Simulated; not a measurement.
Crystal: InAg.

```
In Ag
1.0
     3.46479    0.00000    0.00000
     0.00000    3.46479    0.00000
     0.00000    0.00000    3.46479
In Ag
1 1
Direct
  0.50000 0.50000 0.50000
  0.00000 0.00000 0.00000
```

The cell comes from a database or a generator and needn't be the stable form of this composition.

| Item | Value |
| --- | --- |
| Program | unnamed code |
| Task | relaxation of cell and atoms |
| Functional | PBEsol |
| Potentials or basis | built-in PAW |
| Cutoff | 420 eV (not typed: the program's choice for these potentials) |
| k mesh | 8 × 8 × 8 |
| Occupations | fermi-dirac, width 0.05 eV |
| Spin | no spin polarisation |

At the start: volume 20.80 Å³/atom.

Task: How do energy, volume and symmetry change on relaxing?

Result: It ends after 5 steps and the volume is 20.00 Å³/atom (-3.8 %); space group Pm-3m (No. 221, to 0.05 Å).

The path:
```tsv
step	energy change (eV)	largest force (eV/Å)	volume (Å³)
1	0.0000	0.0000	41.59
2	-0.0109	0.0000	39.29
3	-0.0137	0.0000	40.08
4	-0.0138	0.0000	40.01
5	-0.0134	0.0000	40.01
```

Final structure:
```yaml
crystal:
  lattice:
    - [3.42015, 0.00000, 0.00000]
    - [0.00000, 3.42015, 0.00000]
    - [0.00000, 0.00000, 3.42015]
  atoms:
    - { symbol: In, position: [0.50000, 0.50000, 0.50000] }
    - { symbol: Ag, position: [0.00000, 0.00000, 0.00000] }
```

Caveat: the plane-wave basis is chosen anew once the cell has moved, so the energies of steps on either side of that aren't comparable; the PAW data sets come from PBE, with cores solved anew for the run's functional, which leaves a small shift of forces and pressure.

The PBEsol cell relaxation behind this (2 atoms in its input) took 9.1 s (wall time) on 2 threads of Intel Xeon at 2.5 GHz (Skylake/Cascade Lake), with a peak memory of 0.37 GiB. The command was `dft run input.yaml --threads 2 --pin off --max-ram 5632MiB --backend cpu --events-out ev --progress --plain --runs-dir out`. The host was shared with other jobs. The program was a development build.
